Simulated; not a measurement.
# An interface of AlN on GaN, part 3 of 4

The task, for GaN: strain AlN to the base's plane, then build the interface, and read its line-up and energy.

DFT PBE, scalar-relativistic, plane waves, PAW. Earlier steps stand in the parts before.

## Step 6: Changed: symmetry.detect false, mp_grid.shift [0.5, 0.5, 0.0]

Changes to input.yaml since step 5:

```diff
@@ -22,2 +22,3 @@
     - { symbol: Al, position: [0.6666666667, 0.3333333333, 0.9275125746] }
+  symmetry: { detect: false }
 basis:
@@ -25,3 +26,3 @@
 kpoints:
-  mp_grid: { grid: [9, 9, 1] }
+  mp_grid: { grid: [9, 9, 1], shift: [0.5, 0.5, 0.0] }
 hamiltonian:
@@ -32,9 +33,4 @@
   forces: true
+  eigenvalues: true
   stress: true
-  eigenvalues: true
-  populations: true
-  write_density: true
-  write_potential: true
-  elf: true
-  volumetric_format: npy
 relax:
```

On the command line:

```
dft run input.yaml --threads 4 --pin off --max-ram 8192MiB --backend cpu --events-out ev --progress --plain --runs-dir out
```

What it wrote:

```text
Warning: RAYON_NUM_THREADS=4 ignored (pool sized by the plan → 4); use --threads N
the start keeps a symmetry that the run doesn't impose, so 16 atoms are moved at random by 1.00e-2 Å, to let the relaxation leave a saddle point. relax.escape_saddle: false keeps them in place
[... 10 set-up lines as earlier in the session ...]
Crystal: 16 atoms, lattice volume = 183.148 Å³
Basis set: ecut = 420 eV, 3669 PW (Γ), exchange–correlation on 48×48×288 points (8 copies of the dense FFT grid, shifted against one another)
Bands: 68, of which v1, the nominal top of the filled ones, is band 52 counted from 1 (51 counted from 0)
Symmetry: 1 space group operations
k-points: 41 of 81 (time reversal used)
[... 10 set-up lines as earlier in the session ...]
SCF iter   1: F=—  HF=-20368.447497 eV  |F-HF|=—  |Δ(HF+E_count)|=         —  Δρ=1.31e-3  dr2=1.79e-2  ethr=1.77e-3  ⟨swp⟩=6.3  Hψ=11467  notcnv=0  defer=43
preconditioner: auto → Resta (q_TF=auto, 2.483 Å⁻¹)  ε∞=4.3  [insulator: Δε(μ)=2.350 eV  Ē_g=15.317 eV  σ=0.050 eV  W_gap=1.00  n_scr=58 (ndim 8)  ℏωp=28.0 eV  f_vac=0.000  D(μ)=0.00/eV (n_scr^D=0)  ε∞_Penn≈4.3]
SCF iter   2: F=—  HF=-20368.446825 eV  |F-HF|=—  |Δ(HF+E_count)|=   6.72e-4  Δρ=8.46e-4  dr2=9.73e-3  ethr=1.72e-5  ⟨swp⟩=1.7  Hψ=3336  notcnv=0  defer=134
SCF iter   3: F=—  HF=-20368.445570 eV  |F-HF|=—  |Δ(HF+E_count)|=   1.25e-3  Δρ=4.09e-4  dr2=1.06e-3  ethr=9.36e-6  ⟨swp⟩=2.5  Hψ=3938  notcnv=0  defer=134
SCF iter   4: F=—  HF=-20368.445191 eV  |F-HF|=—  |Δ(HF+E_count)|=   3.79e-4  Δρ=1.96e-4  dr2=9.32e-5  ethr=1.02e-6  ⟨swp⟩=2.0  Hψ=4462  notcnv=0  defer=134
SCF iter   5: F=—  HF=-20368.445222 eV  |F-HF|=—  |Δ(HF+E_count)|=   3.12e-5  Δρ=6.45e-5  dr2=7.10e-6  ethr=8.96e-8  ⟨swp⟩=2.0  Hψ=4620  notcnv=0  defer=305
SCF iter   6: F=—  HF=-20368.445225 eV  |F-HF|=—  |Δ(HF+E_count)|=   3.11e-6  Δρ=2.17e-5  dr2=1.05e-6  ethr=6.83e-9  ⟨swp⟩=2.4  Hψ=4600  notcnv=0  defer=305
SCF iter   7: F=-20368.445226 eV  HF=-20368.445226 eV  |F-HF|=5.03e-9  |Δ(HF+E_count)|=   4.48e-7  Δρ=5.50e-6  dr2=6.21e-8  ethr=9.62e-11  ⟨swp⟩=10.0  Hψ=13823  notcnv=0
SCF 1 converged in 7 iterations: F = -20368.445226 eV  dr2 = 6.21e-8
relax step   1: F+E_penalty+E_count = -20368.44522567 eV  Δ(F+E_penalty+E_count) = +0.000e0 eV  max|allowed force component| = 7.416e-1 eV/Å  Δτ_max = 0.0000 Å  P = -3.937 GPa  Ω = 183.148 Å³  fix = [a, b, alpha, beta, gamma]  reactions: a -5.815, b -5.489 GPa; alpha +0.103, beta +0.069, gamma +3.140 GPa/rad  (7 SCF iters, dr2 threshold 1.00e-7 eV, accepted)
Crystal: 16 atoms, lattice volume = 183.016 Å³
[... 2 set-up lines as earlier in the session ...]
iter 1 solved again at ethr=1.18e-5 eV; its pass at ethr=3.10e-3 eV (dr2=1.23e-2 eV) is discarded
SCF iter   1: F=—  HF=-20368.478412 eV  |F-HF|=—  |Δ(HF+E_count)|=         —  Δρ=3.61e-3  dr2=1.26e-2  ethr=1.18e-5  ⟨swp⟩=2.5  Hψ=9858  notcnv=0
preconditioner: auto → Resta (q_TF=auto, 2.483 Å⁻¹)  ε∞=4.3  [insulator: Δε(μ)=2.377 eV  Ē_g=15.296 eV  σ=0.050 eV  W_gap=1.00  n_scr=58 (ndim 8)  ℏωp=28.0 eV  f_vac=0.000  D(μ)=0.00/eV (n_scr^D=0)  ε∞_Penn≈4.3]
SCF iter   2: F=—  HF=-20368.475887 eV  |F-HF|=—  |Δ(HF+E_count)|=   2.52e-3  Δρ=1.83e-3  dr2=3.87e-3  ethr=1.18e-5  ⟨swp⟩=1.0  Hψ=2788  notcnv=0
SCF iter   3: F=—  HF=-20368.475237 eV  |F-HF|=—  |Δ(HF+E_count)|=   6.50e-4  Δρ=2.42e-4  dr2=3.96e-4  ethr=3.72e-6  ⟨swp⟩=2.0  Hψ=4638  notcnv=0
SCF iter   4: F=—  HF=-20368.475160 eV  |F-HF|=—  |Δ(HF+E_count)|=   7.64e-5  Δρ=1.64e-4  dr2=8.04e-5  ethr=3.80e-7  ⟨swp⟩=2.0  Hψ=4759  notcnv=0
SCF iter   5: F=—  HF=-20368.475122 eV  |F-HF|=—  |Δ(HF+E_count)|=   3.82e-5  Δρ=4.80e-5  dr2=1.67e-5  ethr=7.73e-8  ⟨swp⟩=2.0  Hψ=4859  notcnv=0
SCF iter   6: F=—  HF=-20368.475119 eV  |F-HF|=—  |Δ(HF+E_count)|=   3.10e-6  Δρ=1.59e-5  dr2=2.45e-6  ethr=1.60e-8  ⟨swp⟩=2.0  Hψ=4101  notcnv=0
SCF iter   7: F=-20368.475119 eV  HF=-20368.475119 eV  |F-HF|=5.32e-8  |Δ(HF+E_count)|=   2.76e-7  Δρ=4.27e-6  dr2=7.96e-8  ethr=1.54e-9  ⟨swp⟩=9.3  Hψ=12383  notcnv=0
SCF 2 converged in 7 iterations: F = -20368.475119 eV  dr2 = 7.96e-8
relax step   2: F+E_penalty+E_count = -20368.47511888 eV  Δ(F+E_penalty+E_count) = -2.989e-2 eV  max|allowed force component| = 3.713e-1 eV/Å  Δτ_max = 0.0293 Å  P = -3.815 GPa  Ω = 183.016 Å³  energy of the carried Pulay correction = +3.983e-4 eV  fix = [a, b, alpha, beta, gamma]  reactions: a -5.721, b -5.448 GPa; alpha +0.067, beta +0.045, gamma +3.141 GPa/rad  (7 SCF iters, dr2 threshold 1.60e-6 eV, accepted)
iter 1 solved again at ethr=1.18e-5 eV; its pass at ethr=3.10e-3 eV (dr2=1.23e-2 eV) is discarded
SCF iter   1: F=—  HF=-20368.486187 eV  |F-HF|=—  |Δ(HF+E_count)|=         —  Δρ=2.62e-3  dr2=1.31e-2  ethr=1.18e-5  ⟨swp⟩=2.4  Hψ=9255  notcnv=0
preconditioner: auto → Resta (q_TF=auto, 2.483 Å⁻¹)  ε∞=4.3  [insulator: Δε(μ)=2.450 eV  Ē_g=15.309 eV  σ=0.050 eV  W_gap=1.00  n_scr=58 (ndim 8)  ℏωp=28.0 eV  f_vac=0.000  D(μ)=0.00/eV (n_scr^D=0)  ε∞_Penn≈4.3]
SCF iter   2: F=—  HF=-20368.483909 eV  |F-HF|=—  |Δ(HF+E_count)|=   2.28e-3  Δρ=1.33e-3  dr2=4.16e-3  ethr=1.18e-5  ⟨swp⟩=1.0  Hψ=2788  notcnv=0
SCF iter   3: F=—  HF=-20368.483221 eV  |F-HF|=—  |Δ(HF+E_count)|=   6.89e-4  Δρ=1.61e-4  dr2=1.76e-4  ethr=4.00e-6  ⟨swp⟩=2.1  Hψ=4530  notcnv=0
SCF iter   4: F=—  HF=-20368.483217 eV  |F-HF|=—  |Δ(HF+E_count)|=   3.39e-6  Δρ=1.33e-4  dr2=4.81e-5  ethr=1.69e-7  ⟨swp⟩=2.0  Hψ=4811  notcnv=0
SCF iter   5: F=—  HF=-20368.483190 eV  |F-HF|=—  |Δ(HF+E_count)|=   2.70e-5  Δρ=3.88e-5  dr2=1.36e-5  ethr=4.62e-8  ⟨swp⟩=2.0  Hψ=4601  notcnv=0
SCF iter   6: F=-20368.483187 eV  HF=-20368.483188 eV  |F-HF|=5.38e-7  |Δ(HF+E_count)|=   2.34e-6  Δρ=1.72e-5  dr2=8.26e-7  ethr=1.54e-9  ⟨swp⟩=8.4  Hψ=14437  notcnv=0
SCF 3 converged in 6 iterations: F = -20368.483187 eV  dr2 = 8.26e-7
relax step   3: F+E_penalty+E_count = -20368.48318743 eV  Δ(F+E_penalty+E_count) = -8.069e-3 eV  max|allowed force component| = 1.290e-1 eV/Å  Δτ_max = 0.0303 Å  P = -3.801 GPa  Ω = 183.016 Å³  energy of the carried Pulay correction = +3.971e-4 eV  fix = [a, b, alpha, beta, gamma]  reactions: a -5.611, b -5.613 GPa; alpha +0.002, beta +0.001, gamma +3.237 GPa/rad  (6 SCF iters, dr2 threshold 1.60e-6 eV, accepted)
Crystal: 16 atoms, lattice volume = 182.937 Å³
iter 1 solved again at ethr=2.32e-6 eV; its pass at ethr=3.10e-3 eV (dr2=2.42e-3 eV) is discarded
SCF iter   1: F=—  HF=-20368.485078 eV  |F-HF|=—  |Δ(HF+E_count)|=         —  Δρ=1.24e-3  dr2=2.57e-3  ethr=2.32e-6  ⟨swp⟩=2.0  Hψ=9379  notcnv=0
preconditioner: auto → Resta (q_TF=auto, 2.483 Å⁻¹)  ε∞=4.3  [insulator: Δε(μ)=2.501 eV  Ē_g=15.325 eV  σ=0.050 eV  W_gap=1.00  n_scr=58 (ndim 8)  ℏωp=28.0 eV  f_vac=0.000  D(μ)=0.00/eV (n_scr^D=0)  ε∞_Penn≈4.3]
SCF iter   2: F=—  HF=-20368.484675 eV  |F-HF|=—  |Δ(HF+E_count)|=   4.03e-4  Δρ=6.38e-4  dr2=8.29e-4  ethr=2.32e-6  ⟨swp⟩=1.0  Hψ=2788  notcnv=0
SCF iter   3: F=—  HF=-20368.484510 eV  |F-HF|=—  |Δ(HF+E_count)|=   1.65e-4  Δρ=6.82e-5  dr2=1.88e-5  ethr=7.97e-7  ⟨swp⟩=2.9  Hψ=4754  notcnv=0
SCF iter   4: F=—  HF=-20368.484510 eV  |F-HF|=—  |Δ(HF+E_count)|=   8.10e-7  Δρ=3.54e-5  dr2=4.32e-6  ethr=1.81e-8  ⟨swp⟩=2.0  Hψ=4257  notcnv=0
SCF iter   5: F=—  HF=-20368.484508 eV  |F-HF|=—  |Δ(HF+E_count)|=   1.70e-6  Δρ=1.34e-5  dr2=1.61e-6  ethr=4.16e-9  ⟨swp⟩=2.0  Hψ=4708  notcnv=0
SCF iter   6: F=-20368.484507 eV  HF=-20368.484507 eV  |F-HF|=2.42e-7  |Δ(HF+E_count)|=   3.48e-7  Δρ=6.44e-6  dr2=2.90e-7  ethr=1.00e-9  ⟨swp⟩=8.4  Hψ=12478  notcnv=0
SCF 4 converged in 6 iterations: F = -20368.484507 eV  dr2 = 2.90e-7
relax step   4: F+E_penalty+E_count = -20368.48450723 eV  Δ(F+E_penalty+E_count) = -1.320e-3 eV  max|allowed force component| = 3.257e-2 eV/Å  Δτ_max = 0.0138 Å  P = -3.728 GPa  Ω = 182.937 Å³  energy of the carried Pulay correction = +6.349e-4 eV  fix = [a, b, alpha, beta, gamma]  reactions: a -5.593, b -5.592 GPa; alpha +0.001, beta +0.000, gamma +3.227 GPa/rad  (6 SCF iters, dr2 threshold 1.04e-6 eV, accepted)
Crystal: 16 atoms, lattice volume = 182.943 Å³
iter 1 solved again at ethr=6.92e-8 eV; its pass at ethr=3.10e-3 eV (dr2=7.20e-5 eV) is discarded
SCF iter   1: F=—  HF=-20368.484605 eV  |F-HF|=—  |Δ(HF+E_count)|=         —  Δρ=1.73e-4  dr2=7.53e-5  ethr=6.92e-8  ⟨swp⟩=1.7  Hψ=8150  notcnv=0
preconditioner: auto → Resta (q_TF=auto, 2.483 Å⁻¹)  ε∞=4.3  [insulator: Δε(μ)=2.491 eV  Ē_g=15.321 eV  σ=0.050 eV  W_gap=1.00  n_scr=58 (ndim 8)  ℏωp=28.0 eV  f_vac=0.000  D(μ)=0.00/eV (n_scr^D=0)  ε∞_Penn≈4.3]
SCF iter   2: F=—  HF=-20368.484569 eV  |F-HF|=—  |Δ(HF+E_count)|=   3.65e-5  Δρ=9.17e-5  dr2=2.94e-5  ethr=6.92e-8  ⟨swp⟩=1.0  Hψ=2790  notcnv=0
SCF iter   3: F=—  HF=-20368.484550 eV  |F-HF|=—  |Δ(HF+E_count)|=   1.87e-5  Δρ=1.33e-5  dr2=1.68e-6  ethr=2.83e-8  ⟨swp⟩=2.5  Hψ=3981  notcnv=0
SCF iter   4: F=—  HF=-20368.484550 eV  |F-HF|=—  |Δ(HF+E_count)|=   2.40e-7  Δρ=9.13e-6  dr2=4.17e-7  ethr=1.61e-9  ⟨swp⟩=2.2  Hψ=4163  notcnv=0
SCF iter   5: F=—  HF=-20368.484550 eV  |F-HF|=—  |Δ(HF+E_count)|=   1.22e-7  Δρ=4.50e-6  dr2=9.08e-8  ethr=4.01e-10  ⟨swp⟩=2.0  Hψ=4859  notcnv=0
SCF iter   6: F=-20368.484550 eV  HF=-20368.484550 eV  |F-HF|=4.11e-9  |Δ(HF+E_count)|=   3.19e-8  Δρ=1.78e-6  dr2=7.42e-9  ethr=6.38e-11  ⟨swp⟩=8.1  Hψ=12316  notcnv=0
SCF 5 converged in 6 iterations: F = -20368.484550 eV  dr2 = 7.42e-9
relax step   5: F+E_penalty+E_count = -20368.48454980 eV  Δ(F+E_penalty+E_count) = -4.256e-5 eV  max|allowed force component| = 6.293e-3 eV/Å  Δτ_max = 0.0018 Å  P = -3.734 GPa  Ω = 182.943 Å³  energy of the carried Pulay correction = +6.184e-4 eV  fix = [a, b, alpha, beta, gamma]  reactions: a -5.599, b -5.599 GPa; alpha +0.000, beta +0.000, gamma +3.231 GPa/rad  (6 SCF iters, dr2 threshold 6.63e-8 eV, accepted)
Initial wavefunctions: pseudopotential atomic-orbital guess (no wavefunctions were taken with the density)
iter 1 solved again at ethr=3.45e-8 eV; its pass at ethr=3.10e-3 eV (dr2=3.59e-5 eV) is discarded
SCF iter   1: F=—  HF=-20368.484081 eV  |F-HF|=—  |Δ(HF+E_count)|=         —  Δρ=1.01e-5  dr2=8.88e-8  ethr=3.45e-8  ⟨swp⟩=3.3  Hψ=19764  notcnv=0
preconditioner: auto → Resta (q_TF=auto, 2.483 Å⁻¹)  ε∞=4.3  [insulator: Δε(μ)=2.490 eV  Ē_g=15.322 eV  σ=0.050 eV  W_gap=1.00  n_scr=58 (ndim 8)  ℏωp=28.0 eV  f_vac=0.000  D(μ)=0.00/eV (n_scr^D=0)  ε∞_Penn≈4.3]
SCF iter   2: F=—  HF=-20368.484042 eV  |F-HF|=—  |Δ(HF+E_count)|=   3.89e-5  Δρ=5.15e-6  dr2=2.57e-8  ethr=8.54e-11  ⟨swp⟩=3.0  Hψ=6002  notcnv=0
SCF iter   3: F=—  HF=-20368.484042 eV  |F-HF|=—  |Δ(HF+E_count)|=   6.40e-9  Δρ=3.30e-6  dr2=1.08e-8  ethr=2.47e-11  ⟨swp⟩=1.0  Hψ=2788  notcnv=0
iter 4 did not close the SCF: its close was put off for the readings that it lacked (scf_convergence_deferred on its scf_iter line)
SCF iter   4: F=-20368.484042 eV  HF=-20368.484042 eV  |F-HF|=6.33e-10  |Δ(HF+E_count)|=   6.16e-9  Δρ=3.95e-7  dr2=5.28e-10  ethr=1.03e-11  ⟨swp⟩=2.0  Hψ=3675  notcnv=0
iter 5 did not close the SCF: its close was put off for the readings that it lacked (scf_convergence_deferred on its scf_iter line)
SCF iter   5: F=-20368.484042 eV  HF=-20368.484042 eV  |F-HF|=2.33e-10  |Δ(HF+E_count)|=  1.20e-10  Δρ=2.12e-7  dr2=2.15e-10  ethr=1.00e-12  ⟨swp⟩=2.0  Hψ=3840  notcnv=0
SCF iter   6: F=-20368.484042 eV  HF=-20368.484042 eV  |F-HF|=8.37e-11  |Δ(HF+E_count)|=  5.09e-11  Δρ=1.09e-7  dr2=7.55e-11  ethr=1.00e-12  ⟨swp⟩=3.0  Hψ=8786  notcnv=0
SCF 6 converged in 6 iterations: F = -20368.484042 eV  dr2 = 7.55e-11
relax step   6: F+E_penalty+E_count = -20368.48404247 eV  Δ(F+E_penalty+E_count) = +5.073e-4 eV  max|allowed force component| = 6.340e-3 eV/Å  Δτ_max = 0.0000 Å  P = -3.739 GPa  Ω = 182.943 Å³  fix = [a, b, alpha, beta, gamma]  reactions: a -5.605, b -5.605 GPa; alpha +0.000, beta +0.000, gamma +3.235 GPa/rad  stress off target by 5.88e-3 GPa on what of the cell is left free  SCF on the basis re-selected at this cell (its energy is not comparable with the rows above)  (6 SCF iters)
basis re-selected at this cell: Δ(F+E_penalty+E_count) = +5.073e-4 eV, ΔP = -0.005 GPa vs the last step (what re-selecting the basis moved, of the pressure what is left beyond the Pulay correction that the steps carried, after the strain that the cell walked since its last selection, with what the two solves' SCF thresholds leave and, on support functions, any second-order correction that the steps lacked; it is no measure of the basis error at this ecutwfc). This SCF's stress stands 5.88e-3 GPa from its target on what of the cell is left free (relax.cell.stress_tol is 1.50e-1 GPa) and its largest allowed force component is 6.34e-3 eV/Å (relax.f_tol is 2.00e-2 eV/Å): within both
WARN: the relaxation ended near the 2 symmetry operations of its rattled start. A stable structure does so, and so can a saddle point along a move or strain that wasn't checked. `relax.random_displacement` or `relax.escape_saddle: true` tries the moves, and a distorted `crystal.lattice` a strain
SCF converged after 6 iterations
Free energy (F): -20368.484042 eV
Harris-Foulkes:  -20368.484042 eV  (|F-HF|=8.37e-11)
Internal energy: -20368.484042 eV  (E = F + TS)
E sigma→0 (E₀):  -20368.484042 eV
Fermi energy:    9.364656 eV
--- Per-component energies (eV) ---
  E_band       = -44.159362
  E_kinetic    = 1611.678699
  E_local      = -21357.835744  (includes V_loc(G=0)·N_el)
  E_nonlocal   = 2116.977568
  E_hartree    = 10194.875686
  E_xc         = -917.913485
  E_vxc        = -962.384989  (∫ρ·V_xc dr)
  E_paw        = -10861.026871  (= ΣΔE_a)
  E_vpaw       = -1842.347702  (= ΣTr[D̂ρ^β])
  E_aug_tail   = 0.000609  (compensation charges beyond the density's cutoff)
  E_ewald      = -1155.240505
  E_smearing   = -0.000000  (= −TS)
  E_closure    = -0.000000  (closes the sum)
  Σ components = -20368.484042   (vs F -20368.484042, Δ=0.00e0)
--- Forces (eV/Å), atoms counted from 1 ---
  atom   1  N      0.00010985     0.00021125    -0.00075715
  atom   2  Ga    -0.00013519    -0.00026940     0.00041821
  atom   3  N      0.00009648     0.00017520    -0.00057276
  atom   4  Ga    -0.00003652    -0.00016005     0.00156391
  atom   5  N     -0.00011732     0.00016276    -0.00079999
  atom   6  Ga     0.00014772    -0.00015305     0.00163308
  atom   7  N     -0.00002833     0.00014955    -0.00024881
  atom   8  Ga     0.00001994    -0.00006180     0.00138963
  atom   9  N     -0.00014715    -0.00009092    -0.00249215
  atom  10  Al     0.00011980     0.00006728     0.00251630
  atom  11  N      0.00000709    -0.00002278    -0.00492372
  atom  12  Al     0.00000019     0.00000497     0.00450282
  atom  13  N     -0.00004323    -0.00003021    -0.00384119
  atom  14  Al    -0.00000977     0.00002282     0.00319003
  atom  15  N     -0.00003840    -0.00004556     0.00485655
  atom  16  Al     0.00005458     0.00004057    -0.00633342
  max |Σ_I F_I| component: 1.01e-4 eV/Å
--- Stress (GPa, compression-positive) ---
       -5.605716       0.000667       0.000054
        0.000667      -5.605040      -0.000221
        0.000054      -0.000222      -0.005882
  P = ⅓ Tr σ = -3.7389 GPa (-37.389 kbar)
--- Band table (eV; the first three rows and the last of 41) ---
  k-point 0: bands = ["-7.4349", "-7.1576", "-7.0275", "-6.8489", "-6.7131", "-6.4790", "-5.9499", "-5.3985", "-5.3935", "-5.3481", "-5.2813", "-5.2750", "-5.2147", "-5.1758", "-5.1748", "-5.1559", "-5.1417", "-5.0534", "-5.0445", "-5.0394", "-5.0334", "-4.9494", "-4.9230", "-4.8284", "-4.8177", "-4.8067", "-4.3897", "-3.8429", "1.6997", "2.6316", "2.8022", "4.4401", "4.5007", "6.1335", "6.2136", "6.2758", "6.4505", "6.4800", "6.6586", "6.7245", "6.9175", "6.9535", "7.0309", "7.1111", "7.1669", "7.2338", "7.4679", "7.5887", "7.7283", "7.7582", "7.9526", "8.0433", "10.9779", "11.9069", "12.2702", "12.7993", "12.9719", "13.3774", "13.8189", "14.0089", "16.3477", "16.4224", "16.7411", "16.7744", "17.2197", "17.2909", "17.3322", "17.3961"]
  k-point 1: bands = ["-7.2061", "-6.9614", "-6.7812", "-6.7068", "-6.5638", "-6.2710", "-5.7546", "-5.3598", "-5.3268", "-5.2573", "-5.2368", "-5.2166", "-5.1791", "-5.1694", "-5.1348", "-5.1172", "-5.0861", "-5.0470", "-5.0414", "-4.9967", "-4.9773", "-4.9368", "-4.9089", "-4.8519", "-4.8080", "-4.6214", "-4.1789", "-3.6477", "2.0713", "2.8335", "3.0368", "4.0873", "4.1425", "4.9079", "5.1452", "5.1941", "5.4894", "5.5209", "5.7783", "6.2052", "6.3414", "6.3883", "6.4339", "6.5956", "6.8048", "6.9180", "7.1780", "7.3314", "7.4056", "7.4328", "7.6833", "7.7305", "12.0139", "12.6259", "13.1155", "13.6574", "13.8058", "14.0333", "14.4783", "14.7712", "15.6469", "15.7106", "15.9374", "16.0147", "16.1669", "16.4543", "16.5883", "16.6627"]
  k-point 2: bands = ["-6.9625", "-6.7829", "-6.6397", "-6.4034", "-6.3278", "-5.9065", "-5.4569", "-5.3221", "-5.3045", "-5.2116", "-5.1918", "-5.1716", "-5.1556", "-5.0893", "-5.0701", "-5.0537", "-5.0298", "-5.0008", "-4.9580", "-4.9440", "-4.9111", "-4.8902", "-4.8396", "-4.7981", "-4.5672", "-4.2726", "-3.8471", "-3.3700", "2.3853", "2.7054", "3.1037", "3.1793", "3.3065", "3.6131", "3.9157", "3.9726", "4.5390", "4.7773", "4.8733", "5.7028", "5.9382", "6.0340", "6.1835", "6.2092", "6.5055", "6.5420", "6.8983", "6.9739", "7.0834", "7.1729", "7.2368", "7.3653", "12.6254", "12.8503", "13.3641", "13.4787", "13.6229", "14.0729", "14.2118", "14.4045", "14.9120", "15.3338", "15.5288", "16.0192", "16.2357", "16.5571", "16.8253", "17.1087"]
  k-point 40: bands = ["-6.8195", "-6.6854", "-6.5614", "-6.2933", "-5.9790", "-5.3466", "-5.3122", "-5.2940", "-5.2157", "-5.1613", "-5.1504", "-5.1232", "-5.0911", "-5.0402", "-5.0382", "-5.0198", "-4.9976", "-4.9417", "-4.9102", "-4.8908", "-4.8759", "-4.7678", "-4.7417", "-4.5408", "-3.7841", "-3.6317", "-3.4951", "-3.2812", "1.5941", "1.7431", "1.9244", "2.1938", "2.3526", "2.6107", "2.8692", "3.5234", "4.2785", "5.1326", "5.1833", "5.4200", "5.6911", "5.7772", "6.0489", "6.2238", "6.2455", "6.3811", "6.4200", "6.6161", "6.7104", "6.7897", "6.8356", "7.1581", "12.3071", "12.4801", "12.6634", "12.8330", "13.0880", "13.2342", "13.2500", "13.8325", "14.4119", "15.6116", "15.7537", "15.9791", "16.2341", "16.5621", "16.7040", "17.5251"]
--- Relaxed structure (5 steps of the walk, 5 accepted, 1 SCFs on fresh bases) ---
  F+E_penalty+E_count = -20368.48404247 eV   max|allowed force component| = 6.340e-3 eV/Å   (the final SCF, on the basis selected at the relaxed cell)
  cell:  # Å, volume = 182.9426 Å³
    - [3.2183708026, 1.446311042353126e-113, 1.1209738877417661e-113]
    - [-1.6091854013, 2.7871908738, -2.241922885993795e-113]
    - [7.111454850129933e-113, -1.231721879049515e-112, 20.39445528001389]
  atoms:
    - { symbol: N, position: [0.6667757890044348, 0.33406370818565373, 0.023576657397123377] }
    - { symbol: Ga, position: [0.33344746530516706, 0.6674059892337815, 0.055116951646489824] }
    - { symbol: N, position: [0.3334290570699593, 0.6673942144863245, 0.15247522297852104] }
    - { symbol: Ga, position: [0.6667681350620779, 0.3340631695150414, 0.1834933150359009] }
    - { symbol: N, position: [0.6667687113606435, 0.33405119829697194, 0.2809091584758436] }
    - { symbol: Ga, position: [0.33343220646634036, 0.6673909668780715, 0.31193076168526956] }
    - { symbol: N, position: [0.33343284831663667, 0.6673851137067724, 0.40934708919857327] }
    - { symbol: Ga, position: [0.6667701144465791, 0.33405291673660736, 0.44052596789710197] }
    - { symbol: N, position: [0.666783660416981, 0.3340608942131694, 0.5381675802495218] }
    - { symbol: Al, position: [0.3334458667965357, 0.6673926354117719, 0.56546967014001] }
    - { symbol: N, position: [0.3334490315829904, 0.6673973762420408, 0.659206446040765] }
    - { symbol: Al, position: [0.6667827810636928, 0.3340640379080613, 0.6869679190192275] }
    - { symbol: N, position: [0.6667857717363497, 0.3340657125873532, 0.7806265535715151] }
    - { symbol: Al, position: [0.33345129036403376, 0.667398238486911, 0.8083822506123625] }
    - { symbol: N, position: [0.33344795675944183, 0.6673993180900097, 0.902039602033613] }
    - { symbol: Al, position: [0.6667790711459537, 0.33406462115392904, 0.9297513997629318] }
```

Run time: 74 s. Hardware: 4 threads of Arm Neoverse V2, shared host; peak memory 0.81 GiB.

| run | ending | energy change | pressure (GPa) | gap (eV) | force (eV/Å) | cycles | time |
| --- | --- | --- | --- | --- | --- | --- | --- |
| step 5 | converged | 0 | -3.7 | 2.22 | 0.01 | - | 25 s |
| variant | converged | 0.0 meV/atom | -3.7 | 2.49 | 0.01 | - | 74 s |

Changing the use of symmetry and k-point mesh moves the energy by 0.0 meV/atom, and the gap on the mesh goes from 2.22 to 2.49 eV. The energy is not variational in the mesh, so the sign tells nothing. A gap read on a mesh depends on which points the mesh holds, and a coarse mesh shifts the density too.

The plane's vectors are held, so a pressure remains.

(Continued in part 4 of 4.)
